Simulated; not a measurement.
# HfC: a trial structure relaxed, part 2 of 3

Where does this trial cell of HfC go when cell and atoms are let free?

DFT PBE, scalar-relativistic, plane waves, PAW.

## Step 3: Rough relaxation on the coarse mesh

Contents of input.yaml:

```yaml
crystal:
  lattice:
    - [2.99973789, 0.0, 0.0]
    - [0.0, 2.99973789, 0.0]
    - [0.0, 0.0, 3.85561754]
  atoms:
    - { symbol: Hf, position: [0.5, 0.5, 0.5] }
    - { symbol: C, position: [0.0, 0.0, 0.0] }
basis:
  ecutwfc: 420
kpoints:
  mp_grid: { grid: [6, 6, 4] }
hamiltonian:
  xc: pbe
scf:
  occupations: { method: gaussian, width: 0.1 }
  lower_state_search: "off"
output:
  forces: true
  stress: true
  eigenvalues: true
relax:
  adjacent_minimum: "off"
  f_tol: 0.04
  max_steps: 70
  cell: { stress_tol: 0.4 }
```

Run with:

```bash
$ dft run input.yaml --threads 1 --pin off --max-ram 2560MiB --backend cpu --events-out ev --progress --plain --runs-dir out
```

The program printed:

```text
Warning: RAYON_NUM_THREADS=1 ignored (pool sized by the plan → 1); use --threads N
Engine: dft, aarch64-unknown-linux-gnu
Pseudopotentials: kind: paw
Pseudopotential: Hf, paw, valence charge 26, recommended cutoff 420 eV (normal), Hf.paw
Pseudopotential: C, paw, valence charge 4, recommended cutoff 420 eV (normal), C.paw
Functional definition: PBE
  parameter kappa = 0.804
  parameter beta = 0.06672455060314922
  exchange = pbe_x(kappa = kappa, mu = beta*pi^2/3)
  correlation = pbe_c(beta = beta)
Crystal: 2 atoms, lattice volume = 34.694 Å³
Basis set: ecut = 420 eV, 645 PW (Γ), exchange–correlation on 48×48×54 points (8 copies of the dense FFT grid, shifted against one another)
Bands: 19, of which v1, the nominal top of the filled ones, is band 15 counted from 1 (14 counted from 0)
Symmetry: 16 space group operations
Space group: P4/mmm (ITA 123), of the structure as read, at distance tolerance 3.3e-5 Å
k-points: 30 of 144
Non-local potential: Hf, projectors of the file, l = 0: 3, l = 1: 2, l = 2: 2, l = 3: 3
Non-local potential: C, projectors of the file, l = 0: 2, l = 1: 2, l = 2: 1
PAW form: soft (Blöchl's): semilocal exchange-correlation on the pseudo side does not see the compensation charge
PAW one-centre angular grid: Hf, 590 points (default); XC on 64 Gauss nodes
PAW one-centre angular grid: C, 110 points (default); XC on 64 Gauss nodes
Initial density: superposition of atomic densities (neutral atoms: chi_scale 0, normalization atom), corrected by the library's trained network
Initial wavefunctions: pseudopotential atomic-orbital guess
Functional: x = pbe(κ = 0.804, μ = 0.2195149727645171), c = pbe(β = 0.06672455060314922)
SCF iter   1: F=—  HF=-15969.447725 eV  |F-HF|=—  |Δ(HF+E_count)|=         —  Δρ=8.55e-3  dr2=5.32e-2  ethr=1.77e-3  ⟨swp⟩=4.0  Hψ=2191  notcnv=0
preconditioner: auto → Kerker (q_TF=auto, 2.663 Å⁻¹)  [metal: Δε(μ)=0.052 eV  Ē_g=16.664 eV  σ=0.100 eV  W_gap=0.27  n_scr=14 (ndim 8)  ℏωp=33.4 eV  f_vac=0.000  D(μ)=1.65/eV (n_scr^D=14)]
SCF iter   2: F=—  HF=-15969.443637 eV  |F-HF|=—  |Δ(HF+E_count)|=   4.09e-3  Δρ=3.44e-3  dr2=8.38e-3  ethr=1.77e-4  ⟨swp⟩=1.0  Hψ=810  notcnv=0
SCF iter   3: F=—  HF=-15969.443286 eV  |F-HF|=—  |Δ(HF+E_count)|=   3.51e-4  Δρ=8.95e-4  dr2=2.10e-4  ethr=2.79e-5  ⟨swp⟩=1.6  Hψ=594  notcnv=0
SCF iter   4: F=—  HF=-15969.443320 eV  |F-HF|=—  |Δ(HF+E_count)|=   3.41e-5  Δρ=1.97e-4  dr2=2.79e-5  ethr=6.99e-7  ⟨swp⟩=2.0  Hψ=688  notcnv=0
SCF iter   5: F=—  HF=-15969.443299 eV  |F-HF|=—  |Δ(HF+E_count)|=   2.14e-5  Δρ=7.88e-5  dr2=3.53e-6  ethr=9.31e-8  ⟨swp⟩=1.8  Hψ=635  notcnv=0
SCF iter   6: F=—  HF=-15969.443299 eV  |F-HF|=—  |Δ(HF+E_count)|=   1.04e-7  Δρ=1.79e-5  dr2=1.76e-7  ethr=1.18e-8  ⟨swp⟩=1.8  Hψ=708  notcnv=0
SCF iter   7: F=-15969.443299 eV  HF=-15969.443299 eV  |F-HF|=9.79e-8  |Δ(HF+E_count)|=   2.69e-9  Δρ=8.42e-6  dr2=2.33e-8  ethr=3.33e-10  ⟨swp⟩=4.5  Hψ=2120  notcnv=0
SCF 1 converged in 7 iterations: F = -15969.443299 eV  dr2 = 2.33e-8
relax step   1: F+E_penalty+E_count = -15969.44329864 eV  Δ(F+E_penalty+E_count) = +0.000e0 eV  max|allowed force component| = 1.580e-29 eV/Å  Δτ_max = 0.0000 Å  P = -30.394 GPa  Ω = 34.694 Å³  (7 SCF iters, dr2 threshold 1.00e-7 eV, accepted)
Crystal: 2 atoms, lattice volume = 31.955 Å³
Basis set: ecut = 420 eV, 609 PW (Γ), exchange–correlation on 48×48×54 points (8 copies of the dense FFT grid, shifted against one another)
Initial density: handed on by an earlier stage of this run
Initial wavefunctions: those handed on with the density
iter 1 solved again at ethr=2.38e-4 eV; its pass at ethr=3.10e-3 eV (dr2=7.14e-2 eV) is discarded
SCF iter   1: F=—  HF=-15970.140337 eV  |F-HF|=—  |Δ(HF+E_count)|=         —  Δρ=1.12e-2  dr2=7.23e-2  ethr=2.38e-4  ⟨swp⟩=1.4  Hψ=3412  notcnv=0
preconditioner: auto → none  [insulator: Δε(μ)=0.159 eV  Ē_g=16.830 eV  σ=0.100 eV  W_gap=0.73  n_scr=6 (ndim 8)  ℏωp=34.8 eV  f_vac=0.000  D(μ)=0.47/eV (n_scr^D=0)  ε∞_Penn≈5.3]
SCF iter   2: F=—  HF=-15970.129294 eV  |F-HF|=—  |Δ(HF+E_count)|=   1.10e-2  Δρ=1.79e-3  dr2=1.25e-3  ethr=2.38e-4  ⟨swp⟩=2.0  Hψ=721  notcnv=0
SCF iter   3: F=—  HF=-15970.128733 eV  |F-HF|=—  |Δ(HF+E_count)|=   5.60e-4  Δρ=1.18e-3  dr2=4.85e-4  ethr=4.18e-6  ⟨swp⟩=2.0  Hψ=973  notcnv=0
SCF iter   4: F=—  HF=-15970.128601 eV  |F-HF|=—  |Δ(HF+E_count)|=   1.32e-4  Δρ=6.11e-4  dr2=1.39e-4  ethr=1.62e-6  ⟨swp⟩=2.5  Hψ=1035  notcnv=0
SCF iter   5: F=—  HF=-15970.128605 eV  |F-HF|=—  |Δ(HF+E_count)|=   3.97e-6  Δρ=1.39e-4  dr2=3.14e-6  ethr=4.65e-7  ⟨swp⟩=2.4  Hψ=1028  notcnv=0
SCF iter   6: F=—  HF=-15970.128607 eV  |F-HF|=—  |Δ(HF+E_count)|=   2.13e-6  Δρ=8.61e-5  dr2=4.60e-6  ethr=1.05e-8  ⟨swp⟩=2.0  Hψ=1022  notcnv=0
SCF iter   7: F=-15970.128606 eV  HF=-15970.128606 eV  |F-HF|=1.48e-7  |Δ(HF+E_count)|=   8.45e-7  Δρ=1.48e-5  dr2=1.34e-7  ethr=6.67e-10  ⟨swp⟩=3.6  Hψ=2650  notcnv=0
SCF 2 converged in 7 iterations: F = -15970.128606 eV  dr2 = 1.34e-7
relax step   2: F+E_penalty+E_count = -15970.12860623 eV  Δ(F+E_penalty+E_count) = -6.853e-1 eV  max|allowed force component| = 6.390e-29 eV/Å  Δτ_max = 0.0000 Å  P = -28.348 GPa  Ω = 31.955 Å³  energy of the carried Pulay correction = +2.940e-3 eV  (7 SCF iters, dr2 threshold 2.00e-7 eV, accepted)
Crystal: 2 atoms, lattice volume = 29.528 Å³
Basis set: ecut = 420 eV, 575 PW (Γ), exchange–correlation on 48×48×54 points (8 copies of the dense FFT grid, shifted against one another)
iter 1 solved again at ethr=1.72e-4 eV; its pass at ethr=3.10e-3 eV (dr2=5.16e-2 eV) is discarded
SCF iter   1: F=—  HF=-15970.723618 eV  |F-HF|=—  |Δ(HF+E_count)|=         —  Δρ=1.06e-2  dr2=5.23e-2  ethr=1.72e-4  ⟨swp⟩=2.0  Hψ=3788  notcnv=0
preconditioner: auto → none  [metal: Δε(μ)=0.050 eV  Ē_g=17.061 eV  σ=0.100 eV  W_gap=0.27  n_scr=6 (ndim 8)  ℏωp=36.2 eV  f_vac=0.000  D(μ)=0.74/eV (n_scr^D=2)]
SCF iter   2: F=—  HF=-15970.715009 eV  |F-HF|=—  |Δ(HF+E_count)|=   8.61e-3  Δρ=2.40e-3  dr2=2.02e-3  ethr=1.72e-4  ⟨swp⟩=2.1  Hψ=753  notcnv=0
SCF iter   3: F=—  HF=-15970.714626 eV  |F-HF|=—  |Δ(HF+E_count)|=   3.83e-4  Δρ=6.65e-4  dr2=1.12e-4  ethr=6.74e-6  ⟨swp⟩=2.2  Hψ=1015  notcnv=0
SCF iter   4: F=—  HF=-15970.714620 eV  |F-HF|=—  |Δ(HF+E_count)|=   6.33e-6  Δρ=3.35e-4  dr2=1.35e-5  ethr=3.73e-7  ⟨swp⟩=2.0  Hψ=1021  notcnv=0
SCF iter   5: F=—  HF=-15970.714627 eV  |F-HF|=—  |Δ(HF+E_count)|=   6.70e-6  Δρ=8.65e-5  dr2=7.14e-7  ethr=4.51e-8  ⟨swp⟩=2.2  Hψ=1017  notcnv=0
SCF iter   6: F=-15970.714627 eV  HF=-15970.714627 eV  |F-HF|=1.83e-8  |Δ(HF+E_count)|=   6.70e-7  Δρ=1.12e-5  dr2=2.42e-8  ethr=6.67e-10  ⟨swp⟩=7.6  Hψ=3263  notcnv=0
SCF 3 converged in 6 iterations: F = -15970.714627 eV  dr2 = 2.42e-8
relax step   3: F+E_penalty+E_count = -15970.71462739 eV  Δ(F+E_penalty+E_count) = -5.860e-1 eV  max|allowed force component| = 9.466e-30 eV/Å  Δτ_max = 0.0000 Å  P = -24.248 GPa  Ω = 29.528 Å³  energy of the carried Pulay correction = +5.756e-3 eV  (6 SCF iters, dr2 threshold 2.00e-7 eV, accepted)
Crystal: 2 atoms, lattice volume = 27.154 Å³
Basis set: ecut = 420 eV, 535 PW (Γ), exchange–correlation on 48×48×54 points (8 copies of the dense FFT grid, shifted against one another)
iter 1 solved again at ethr=2.64e-4 eV; its pass at ethr=3.10e-3 eV (dr2=7.92e-2 eV) is discarded
SCF iter   1: F=—  HF=-15971.170868 eV  |F-HF|=—  |Δ(HF+E_count)|=         —  Δρ=1.39e-2  dr2=8.05e-2  ethr=2.64e-4  ⟨swp⟩=1.5  Hψ=3831  notcnv=0
preconditioner: auto → none  [metal: Δε(μ)=0.061 eV  Ē_g=17.310 eV  σ=0.100 eV  W_gap=0.33  n_scr=6 (ndim 8)  ℏωp=37.7 eV  f_vac=0.000  D(μ)=1.08/eV (n_scr^D=6)]
SCF iter   2: F=—  HF=-15971.156640 eV  |F-HF|=—  |Δ(HF+E_count)|=   1.42e-2  Δρ=2.71e-3  dr2=2.20e-3  ethr=2.64e-4  ⟨swp⟩=2.4  Hψ=902  notcnv=0
SCF iter   3: F=—  HF=-15971.156140 eV  |F-HF|=—  |Δ(HF+E_count)|=   5.01e-4  Δρ=7.81e-4  dr2=1.31e-4  ethr=7.33e-6  ⟨swp⟩=2.4  Hψ=1014  notcnv=0
SCF iter   4: F=—  HF=-15971.156177 eV  |F-HF|=—  |Δ(HF+E_count)|=   3.72e-5  Δρ=3.28e-4  dr2=1.29e-5  ethr=4.37e-7  ⟨swp⟩=2.1  Hψ=1028  notcnv=0
SCF iter   5: F=—  HF=-15971.156183 eV  |F-HF|=—  |Δ(HF+E_count)|=   6.24e-6  Δρ=6.37e-5  dr2=5.84e-7  ethr=4.31e-8  ⟨swp⟩=3.7  Hψ=1391  notcnv=0
SCF iter   6: F=-15971.156182 eV  HF=-15971.156182 eV  |F-HF|=4.05e-8  |Δ(HF+E_count)|=   1.24e-6  Δρ=1.48e-5  dr2=5.28e-8  ethr=6.67e-10  ⟨swp⟩=8.1  Hψ=3428  notcnv=0
SCF 4 converged in 6 iterations: F = -15971.156182 eV  dr2 = 5.28e-8
relax step   4: F+E_penalty+E_count = -15971.15618172 eV  Δ(F+E_penalty+E_count) = -4.416e-1 eV  max|allowed force component| = 2.939e-29 eV/Å  Δτ_max = 0.0000 Å  P = -16.455 GPa  Ω = 27.154 Å³  energy of the carried Pulay correction = +8.723e-3 eV  (6 SCF iters, dr2 threshold 2.00e-7 eV, accepted)
Crystal: 2 atoms, lattice volume = 25.038 Å³
Basis set: ecut = 420 eV, 487 PW (Γ), exchange–correlation on 48×48×54 points (8 copies of the dense FFT grid, shifted against one another)
iter 1 solved again at ethr=4.88e-4 eV; its pass at ethr=3.10e-3 eV (dr2=1.46e-1 eV) is discarded
SCF iter   1: F=—  HF=-15971.405245 eV  |F-HF|=—  |Δ(HF+E_count)|=         —  Δρ=1.98e-2  dr2=1.48e-1  ethr=4.88e-4  ⟨swp⟩=1.5  Hψ=3928  notcnv=0
preconditioner: auto → none  [metal: Δε(μ)=0.053 eV  Ē_g=17.573 eV  σ=0.100 eV  W_gap=0.28  n_scr=6 (ndim 8)  ℏωp=39.3 eV  f_vac=0.000  D(μ)=1.71/eV (n_scr^D=18)]
SCF iter   2: F=—  HF=-15971.382183 eV  |F-HF|=—  |Δ(HF+E_count)|=   2.31e-2  Δρ=6.18e-3  dr2=1.50e-2  ethr=4.88e-4  ⟨swp⟩=2.3  Hψ=838  notcnv=0
SCF iter   3: F=—  HF=-15971.379825 eV  |F-HF|=—  |Δ(HF+E_count)|=   2.36e-3  Δρ=9.33e-4  dr2=1.45e-4  ethr=5.01e-5  ⟨swp⟩=2.0  Hψ=795  notcnv=0
SCF iter   4: F=—  HF=-15971.379926 eV  |F-HF|=—  |Δ(HF+E_count)|=   1.01e-4  Δρ=4.50e-4  dr2=2.18e-5  ethr=4.83e-7  ⟨swp⟩=2.4  Hψ=1040  notcnv=0
SCF iter   5: F=—  HF=-15971.379935 eV  |F-HF|=—  |Δ(HF+E_count)|=   8.63e-6  Δρ=1.37e-4  dr2=4.43e-6  ethr=7.27e-8  ⟨swp⟩=3.3  Hψ=1272  notcnv=0
SCF iter   6: F=—  HF=-15971.379928 eV  |F-HF|=—  |Δ(HF+E_count)|=   7.25e-6  Δρ=3.57e-5  dr2=1.35e-7  ethr=6.67e-10  ⟨swp⟩=7.1  Hψ=4098  notcnv=0
SCF iter   7: F=-15971.379928 eV  HF=-15971.379928 eV  |F-HF|=1.20e-9  |Δ(HF+E_count)|=   1.63e-7  Δρ=8.53e-6  dr2=9.63e-9  ethr=4.49e-10  ⟨swp⟩=5.3  Hψ=2443  notcnv=0
SCF 5 converged in 7 iterations: F = -15971.379928 eV  dr2 = 9.63e-9
relax step   5: F+E_penalty+E_count = -15971.37992758 eV  Δ(F+E_penalty+E_count) = -2.237e-1 eV  max|allowed force component| = 3.254e-30 eV/Å  Δτ_max = 0.0000 Å  P = -4.624 GPa  Ω = 25.038 Å³  energy of the carried Pulay correction = +1.157e-2 eV  (7 SCF iters, dr2 threshold 2.00e-7 eV, accepted)
Crystal: 2 atoms, lattice volume = 24.420 Å³
Basis set: ecut = 420 eV, 471 PW (Γ), exchange–correlation on 48×48×54 points (8 copies of the dense FFT grid, shifted against one another)
iter 1 solved again at ethr=7.41e-5 eV; its pass at ethr=3.10e-3 eV (dr2=2.22e-2 eV) is discarded
SCF iter   1: F=—  HF=-15971.398737 eV  |F-HF|=—  |Δ(HF+E_count)|=         —  Δρ=7.69e-3  dr2=2.20e-2  ethr=7.41e-5  ⟨swp⟩=1.9  Hψ=3631  notcnv=0
preconditioner: auto → none  [metal: Δε(μ)=0.027 eV  Ē_g=17.716 eV  σ=0.100 eV  W_gap=0.15  n_scr=6 (ndim 8)  ℏωp=39.8 eV  f_vac=0.000  D(μ)=2.03/eV (n_scr^D=26)]
SCF iter   2: F=—  HF=-15971.395228 eV  |F-HF|=—  |Δ(HF+E_count)|=   3.51e-3  Δρ=2.21e-3  dr2=1.80e-3  ethr=7.34e-5  ⟨swp⟩=2.2  Hψ=809  notcnv=0
SCF iter   3: F=—  HF=-15971.395008 eV  |F-HF|=—  |Δ(HF+E_count)|=   2.20e-4  Δρ=4.70e-4  dr2=4.55e-5  ethr=6.00e-6  ⟨swp⟩=2.0  Hψ=915  notcnv=0
SCF iter   4: F=—  HF=-15971.394982 eV  |F-HF|=—  |Δ(HF+E_count)|=   2.65e-5  Δρ=3.18e-4  dr2=1.01e-5  ethr=1.52e-7  ⟨swp⟩=2.2  Hψ=1071  notcnv=0
SCF iter   5: F=—  HF=-15971.394985 eV  |F-HF|=—  |Δ(HF+E_count)|=   3.52e-6  Δρ=7.73e-5  dr2=1.11e-6  ethr=3.38e-8  ⟨swp⟩=2.0  Hψ=873  notcnv=0
SCF iter   6: F=-15971.394985 eV  HF=-15971.394985 eV  |F-HF|=8.97e-9  |Δ(HF+E_count)|=   2.09e-7  Δρ=1.11e-5  dr2=1.88e-8  ethr=6.67e-10  ⟨swp⟩=7.8  Hψ=3232  notcnv=0
SCF 6 converged in 6 iterations: F = -15971.394985 eV  dr2 = 1.88e-8
relax step   6: F+E_penalty+E_count = -15971.39498522 eV  Δ(F+E_penalty+E_count) = -1.506e-2 eV  max|allowed force component| = 7.731e-29 eV/Å  Δτ_max = 0.0000 Å  P = +0.231 GPa  Ω = 24.420 Å³  energy of the carried Pulay correction = +1.244e-2 eV  (6 SCF iters, dr2 threshold 2.00e-7 eV, accepted)
Crystal: 2 atoms, lattice volume = 24.446 Å³
iter 1 solved again at ethr=2.60e-7 eV; its pass at ethr=3.10e-3 eV (dr2=7.80e-5 eV) is discarded
SCF iter   1: F=—  HF=-15971.395004 eV  |F-HF|=—  |Δ(HF+E_count)|=         —  Δρ=4.55e-4  dr2=7.77e-5  ethr=2.60e-7  ⟨swp⟩=2.2  Hψ=3252  notcnv=0
preconditioner: auto → none  [metal: Δε(μ)=0.081 eV  Ē_g=17.743 eV  σ=0.100 eV  W_gap=0.43  n_scr=6 (ndim 8)  ℏωp=39.7 eV  f_vac=0.000  D(μ)=2.15/eV (n_scr^D=26)]
SCF iter   2: F=—  HF=-15971.394995 eV  |F-HF|=—  |Δ(HF+E_count)|=   9.02e-6  Δρ=1.26e-4  dr2=5.72e-6  ethr=2.59e-7  ⟨swp⟩=1.6  Hψ=588  notcnv=0
iter 3 did not close the SCF: its close was put off for the readings that it lacked (scf_convergence_deferred on its scf_iter line)
SCF iter   3: F=-15971.394995 eV  HF=-15971.394995 eV  |F-HF|=3.94e-8  |Δ(HF+E_count)|=   3.81e-7  Δρ=2.72e-5  dr2=1.00e-7  ethr=1.91e-8  ⟨swp⟩=2.0  Hψ=726  notcnv=0
iter 4 did not close the SCF: its close was put off for the readings that it lacked (scf_convergence_deferred on its scf_iter line)
SCF iter   4: F=-15971.394995 eV  HF=-15971.394995 eV  |F-HF|=3.71e-8  |Δ(HF+E_count)|=   1.44e-8  Δρ=8.36e-6  dr2=1.57e-8  ethr=3.34e-10  ⟨swp⟩=2.0  Hψ=1026  notcnv=0
iter 5 did not close the SCF: its close was put off for the readings that it lacked (scf_convergence_deferred on its scf_iter line)
SCF iter   5: F=-15971.394995 eV  HF=-15971.394995 eV  |F-HF|=1.09e-10  |Δ(HF+E_count)|=   8.24e-9  Δρ=5.44e-6  dr2=3.40e-9  ethr=5.23e-11  ⟨swp⟩=2.2  Hψ=1087  notcnv=0
SCF iter   6: F=-15971.394995 eV  HF=-15971.394995 eV  |F-HF|=6.77e-10  |Δ(HF+E_count)|=  9.75e-10  Δρ=1.09e-6  dr2=2.31e-10  ethr=1.13e-11  ⟨swp⟩=2.7  Hψ=2139  notcnv=0
SCF 7 converged in 6 iterations: F = -15971.394995 eV  dr2 = 2.31e-10
relax step   7: F+E_penalty+E_count = -15971.39499502 eV  Δ(F+E_penalty+E_count) = -9.799e-6 eV  max|allowed force component| = 3.254e-30 eV/Å  Δτ_max = 0.0000 Å  P = +0.012 GPa  Ω = 24.446 Å³  energy of the carried Pulay correction = +1.240e-2 eV  (6 SCF iters, dr2 threshold 2.00e-7 eV, accepted)
Basis set: ecut = 420 eV, 471 PW (Γ), exchange–correlation on 40×40×48 points (8 copies of the dense FFT grid, shifted against one another)
Initial wavefunctions: pseudopotential atomic-orbital guess (no wavefunctions were taken with the density)
iter 1 solved again at ethr=2.55e-8 eV; its pass at ethr=3.10e-3 eV (dr2=7.66e-6 eV) is discarded
SCF iter   1: F=—  HF=-15971.391106 eV  |F-HF|=—  |Δ(HF+E_count)|=         —  Δρ=4.73e-4  dr2=8.57e-6  ethr=2.55e-8  ⟨swp⟩=3.3  Hψ=4004  notcnv=0
preconditioner: auto → none  [metal: Δε(μ)=0.080 eV  Ē_g=17.742 eV  σ=0.100 eV  W_gap=0.43  n_scr=6 (ndim 8)  ℏωp=39.7 eV  f_vac=0.000  D(μ)=2.14/eV (n_scr^D=26)]
SCF iter   2: F=—  HF=-15971.391149 eV  |F-HF|=—  |Δ(HF+E_count)|=   4.33e-5  Δρ=2.68e-4  dr2=4.10e-6  ethr=2.55e-8  ⟨swp⟩=3.0  Hψ=1113  notcnv=0
SCF iter   3: F=—  HF=-15971.391154 eV  |F-HF|=—  |Δ(HF+E_count)|=   4.44e-6  Δρ=1.31e-4  dr2=5.11e-7  ethr=1.37e-8  ⟨swp⟩=2.1  Hψ=1025  notcnv=0
SCF iter   4: F=—  HF=-15971.391148 eV  |F-HF|=—  |Δ(HF+E_count)|=   5.99e-6  Δρ=5.71e-5  dr2=1.07e-7  ethr=1.70e-9  ⟨swp⟩=2.3  Hψ=887  notcnv=0
SCF iter   5: F=—  HF=-15971.391148 eV  |F-HF|=—  |Δ(HF+E_count)|=   3.81e-7  Δρ=1.26e-5  dr2=5.46e-9  ethr=3.56e-10  ⟨swp⟩=2.7  Hψ=974  notcnv=0
SCF iter   6: F=-15971.391148 eV  HF=-15971.391148 eV  |F-HF|=2.06e-10  |Δ(HF+E_count)|=   1.92e-8  Δρ=1.36e-6  dr2=6.67e-11  ethr=4.27e-12  ⟨swp⟩=4.7  Hψ=2214  notcnv=0
SCF 8 converged in 6 iterations: F = -15971.391148 eV  dr2 = 6.67e-11
relax step   8: F+E_penalty+E_count = -15971.39114802 eV  Δ(F+E_penalty+E_count) = +3.847e-3 eV  max|allowed force component| = 0.000e0 eV/Å  Δτ_max = 0.0000 Å  P = -0.207 GPa  Ω = 24.446 Å³  stress off target by 2.14e-1 GPa  SCF on the basis re-selected at this cell (its energy is not comparable with the rows above)  (6 SCF iters)
basis re-selected at this cell: Δ(F+E_penalty+E_count) = +3.847e-3 eV, ΔP = -0.219 GPa vs the last step (what re-selecting the basis moved, of the pressure what is left beyond the Pulay correction that the steps carried, after the strain that the cell walked since its last selection, with what the two solves' SCF thresholds leave and, on support functions, any second-order correction that the steps lacked; it is no measure of the basis error at this ecutwfc). The dense FFT grid was sized anew with the basis: this SCF ran on 20×20×24 points, the steps before it on 24×24×27, so part of this shift can come from that change (see relax.cell in the input reference). This SCF's stress stands 2.14e-1 GPa from its target on what of the cell is left free (relax.cell.stress_tol is 4.00e-1 GPa) and its largest allowed force component is 0.00e0 eV/Å (relax.f_tol is 4.00e-2 eV/Å): within both
SCF converged after 6 iterations
Free energy (F): -15971.391148 eV
Harris-Foulkes:  -15971.391148 eV  (|F-HF|=2.06e-10)
Internal energy: -15971.380444 eV  (E = F + TS)
E sigma→0 (E₀):  -15971.385796 eV
Entropy (-TS):   -0.010704 eV (-5.352 meV/atom)
Fermi energy:    21.251030 eV
--- Per-component energies (eV) ---
  E_band       = 131.859010
  E_kinetic    = 511.446867
  E_local      = -4970.990411  (includes V_loc(G=0)·N_el)
  E_nonlocal   = -1217.266583
  E_hartree    = 2359.090594
  E_xc         = -348.581061
  E_vxc        = -326.554766  (∫ρ·V_xc dr)
  E_paw        = -7026.143629  (= ΣΔE_a)
  E_vpaw       = 1417.042491  (= ΣTr[D̂ρ^β])
  E_aug_tail   = 0.000004  (compensation charges beyond the density's cutoff)
  E_ewald      = -5278.936225
  E_smearing   = -0.010704  (= −TS)
  E_closure    = 0.000000  (closes the sum)
  Σ components = -15971.391148   (vs F -15971.391148, Δ=0.00e0)
--- Forces (eV/Å), atoms counted from 1 ---
  atom   1  Hf     0.00000000     0.00000000     0.00000000
  atom   2  C      0.00000000     0.00000000     0.00000000
  max |Σ_I F_I| component: 0.00e0 eV/Å
--- Stress (GPa, compression-positive) ---
       -0.214038       0.000000       0.000000
        0.000000      -0.214038       0.000000
        0.000000       0.000000      -0.193628
  P = ⅓ Tr σ = -0.2072 GPa (-2.072 kbar)
--- Band table (eV; the first three rows and the last of 30) ---
  k-point 0: bands = ["-40.5301", "-8.9663", "-8.7118", "-8.7118", "8.3431", "9.5885", "9.5938", "9.5938", "9.6016", "9.6361", "9.6361", "9.6471", "19.1841", "19.2251", "21.5326", "22.5120", "22.5120", "27.0471", "27.0471"]
  k-point 1: bands = ["-40.5115", "-9.3407", "-8.6799", "-8.6799", "9.3764", "9.5762", "9.5989", "9.5989", "9.6422", "9.6550", "9.6550", "9.6641", "16.9663", "19.6251", "21.3174", "21.3174", "23.3493", "28.0211", "28.4560"]
  k-point 2: bands = ["-40.4929", "-9.6921", "-8.6479", "-8.6479", "9.4945", "9.5642", "9.6028", "9.6028", "9.6374", "9.6765", "9.6765", "11.3651", "14.2782", "20.0887", "20.4434", "20.4434", "26.8530", "28.2186", "29.8050"]
  k-point 29: bands = ["-40.3299", "-9.6371", "-9.6371", "-9.3069", "9.4630", "9.5848", "9.5848", "9.6137", "9.6481", "9.6481", "9.6714", "13.9737", "15.5488", "15.6904", "15.6904", "29.3772", "29.5737", "30.1441", "30.1441"]
--- Relaxed structure (7 steps of the walk, 7 accepted, 1 SCFs on fresh bases) ---
  F+E_penalty+E_count = -15971.39114802 eV   max|allowed force component| = 0.000e0 eV/Å   (the final SCF, on the basis selected at the relaxed cell)
  cell:  # Å, volume = 24.4457 Å³
    - [2.836174111551692, 1.7720387691773877e-33, 0.0]
    - [1.7720387691773877e-33, 2.836174111551692, 0.0]
    - [0.0, 0.0, 3.039040008265272]
  atoms:
    - { symbol: Hf, position: [0.5, 0.5, 0.49999999999999994] }
    - { symbol: C, position: [-3.141195351635025e-35, 4.118046071574423e-84, 0.0] }
```

It took 12 s on 1 thread of Arm Neoverse V1, shared host; peak memory 0.31 GiB.

Relaxation path:

| step | energy from step 1 (eV/cell) | largest force component (eV/Å) | pressure (GPa) | volume (Å³) |
| --- | --- | --- | --- | --- |
| 1 | 0.0000 | 0.0000 | -30.39 | 34.69 |
| 2 | -0.6853 | 0.0000 | -28.35 | 31.96 |
| 3 | -1.2713 | 0.0000 | -24.25 | 29.53 |
| 4 | -1.7129 | 0.0000 | -16.46 | 27.15 |
| 5 | -1.9366 | 0.0000 | -4.62 | 25.04 |
| 6 | -1.9517 | 0.0000 | 0.23 | 24.42 |
| 7 | -1.9517 | 0.0000 | 0.01 | 24.45 |
| 8 | -1.9478 | 0.0000 | -0.21 | 24.45 |

Step 1 is the start. Step 8 repeats the geometry before it on a plane-wave basis chosen anew for that cell, so its energy need not be comparable with the rows above.

|  | before | after | change |
| --- | --- | --- | --- |
| a (Å) | 3.000 | 2.836 | -5.5 % |
| b (Å) | 3.000 | 2.836 | -5.5 % |
| c (Å) | 3.856 | 3.039 | -21.2 % |
| volume (Å³/atom) | 17.35 | 12.22 | -29.5 % |
| shortest distance (Å) | 2.866 | 2.516 | -12.2 % |
| space group (0.01 Å) | P4/mmm | P4/mmm | same |

The run keeps the 16 symmetry operations of the start, so it could not have lowered the symmetry.

(Part 2 of 3 ends here.)
